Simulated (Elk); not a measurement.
# HfTeS under changes of volume

One of the cells (27.761 Å³/atom); the others are scaled copies at fixed shape and fractional positions:

```
Hf Te S
1.0
     3.81538    0.00000    0.00000
    -1.90769    3.30422    0.00000
     0.00000    0.00000    6.60612
Hf Te S
1 1 1
Direct
  0.33333 0.66667 0.02986
  0.00000 0.00000 0.74743
  0.66667 0.33333 0.22271
```

The cell comes from a database or a generator and needn't be the stable form of this composition.

- Program: Elk 11.2.3 (patched build)
- Functional: BLYP
- Potentials or basis: APW+lo converged
- rgkmax: 10
- k mesh: 5 × 5 × 3
- Occupations: fermi-dirac, width 0.05 eV
- Spin: no spin polarisation

```tsv
volume (Å³/atom)	energy over the lowest point (meV/atom)	largest force (eV/Å)
26.095	104.58	1.385
26.650	72.22	1.068
27.206	46.55	0.773
27.761	26.96	0.500
28.316	13.00	0.246
28.871	?	?
29.426	0.00	0.204
```

What does the run at 28.871 Å³/atom give?

Energy over the lowest point 4.14 meV/atom; largest force 0.041 eV/Å.

Worked out: A Birch-Murnaghan fit of order 3 (a polynomial in V^(-2/3)) to the other rows has its minimum at 29.68 Å³/atom, just outside them, with B0 = V·E''(V) = 64 GPa and B' = 3.6 at fixed shape and positions, which overstates the stiffness. It gives 4.15 meV/atom at 28.871 Å³/atom, against the run's 4.14.

Energies are extrapolated to zero smearing.

Caveats: some runs use coarse meshes; this functional lacks dispersion, which binds the layers, so the pressure and a relaxed spacing across them are unreliable; forces at this basis size can be off by some per cent; some core charge leaks from the spheres; forces of over 1 eV/Å show positions far from the minimum, so gaps and moduli don't describe the material at rest (some runs).

Time and hardware: 7 timed runs behind this (BLYP equation of state; inputs of 3 atoms) needed 7.1 to 10 min of wall time each (median 9.1 min), on 4 threads of Arm Neoverse N1. The hosts were shared with other jobs, which can slow a run.
